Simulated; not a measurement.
# In2SbSe3: what a guessed cell relaxes into, part 4 of 4

Where does this trial cell of In2SbSe3 go when cell and atoms are let free?

DFT PBE, scalar-relativistic, plane waves, PAW.

## 6. A further run, with the input changed

input.yaml

```yaml
crystal:
  lattice:
    - [3.0410575399, 1.7557553876, 4.9976793869]
    - [-3.0410575399, 1.7557553876, 4.9976793869]
    - [0.0, -3.5115107802, 4.9976793852]
  atoms:
    - { symbol: In, position: [0.6155547242, 0.6155547242, 0.6155547242] }
    - { symbol: In, position: [0.3844452758, 0.3844452758, 0.3844452758] }
    - { symbol: Sb, position: [0.0, 0.0, 0.0] }
    - { symbol: Se, position: [0.0, 0.5, 0.0] }
    - { symbol: Se, position: [0.5, 0.0, 0.0] }
    - { symbol: Se, position: [0.0, 0.0, 0.5] }
basis:
  ecutwfc: 420
kpoints:
  mp_grid: { grid: [1, 1, 1] }
hamiltonian:
  xc: pbe
scf:
  occupations: { method: gaussian, width: 0.1 }
  max_iter: 80
output:
  forces: true
  eigenvalues: true
  stress: true
```

Command:

```sh
> dft run input.yaml --threads 1 --pin off --max-ram 2560MiB --backend cpu --events-out ev --progress --plain --runs-dir out
```

Output (excerpt; [...] marks lines left out):

```text
Warning: RAYON_NUM_THREADS=1 ignored (pool sized by the plan → 1); use --threads N
[...]
Pseudopotentials: kind: paw
Pseudopotential: In, paw, valence charge 13, recommended cutoff 420 eV (normal), In.paw
Pseudopotential: Sb, paw, valence charge 15, recommended cutoff 420 eV (normal), Sb.paw
Pseudopotential: Se, paw, valence charge 16, recommended cutoff 420 eV (normal), Se.paw
Functional definition: PBE
[...]
Crystal: 6 atoms, lattice volume = 160.106 Å³
[...]
  atom   2  In    -0.00000000    -0.00000000     0.07977446
  atom   3  Sb     0.00000000     0.00000000     0.00000000
  atom   4  Se     0.00000000    -0.00000000     0.00000000
  atom   5  Se    -0.00000000     0.00000000    -0.00000000
  atom   6  Se     0.00000000     0.00000000     0.00000000
[...]
--- Stress (GPa, compression-positive) ---
        6.013674       0.000000       0.000000
        0.000000       6.013674       0.000000
        0.000000       0.000000     -18.684822
  P = ⅓ Tr σ = -2.2192 GPa (-22.192 kbar)
--- Band table (eV) ---
[...]
```

Run time: 0.73 s. Hardware: 1 thread of AMD EPYC 9R45 (Zen 5), shared host; peak memory 0.43 GiB.

## 7. Can this result be trusted?

This run ends as converged. That alone doesn't make the input a sound one.

The suspect setting: kpoints.mp_grid.grid is [1, 1, 1]. The zone is sampled at a single point, which suits only large cells or molecules.

To undo it: set kpoints.mp_grid.grid to [12, 12, 12].

```tsv
run	ending	energy change	pressure (GPa)	gap (eV)	force (eV/Å)	cycles	time
step 5	converged	0	0.0	0.00	0.00	-	3.9 min
altered	converged	+243.3 meV/atom	-2.2	0.00	0.08	13	0.73 s
```

Changing the k-point mesh moves the energy by +243.3 meV/atom, and the pressure goes from 0.0 to -2.2 GPa and the largest force goes from 0.00 to 0.08 eV/Å. The energy is not variational in the mesh, so the sign tells nothing.

## 8. Outcome

This closing draws on all 4 parts. Changes of volume or cell count from the first structure of part 1.

```
                              quantity                                                                        value
symmetry at the end (tolerance 0.05 Å)                                                   space group R-3m (No. 166)
                     conventional cell  a = 6.082 Å, b = 6.082 Å, c = 14.993 Å, α = 90.00°, β = 90.00°, γ = 120.00°
                                volume                                                                26.68 Å³/atom
              energy over the elements                                                                +0.13 eV/atom
                       gap on the mesh                                                                 none (metal)
```

What this shows: The space group R-3m (No. 166) is kept, and the volume per atom shrinks by 12.4 % from the first guess. With a positive formation energy it can't be a ground state. No finished test with a distortion of lower symmetry is shown, so the end may be a saddle point. The runs treat Sb without spin-orbit coupling. The final runs have no spin polarisation, so no magnetic state was tried and one may lie lower.
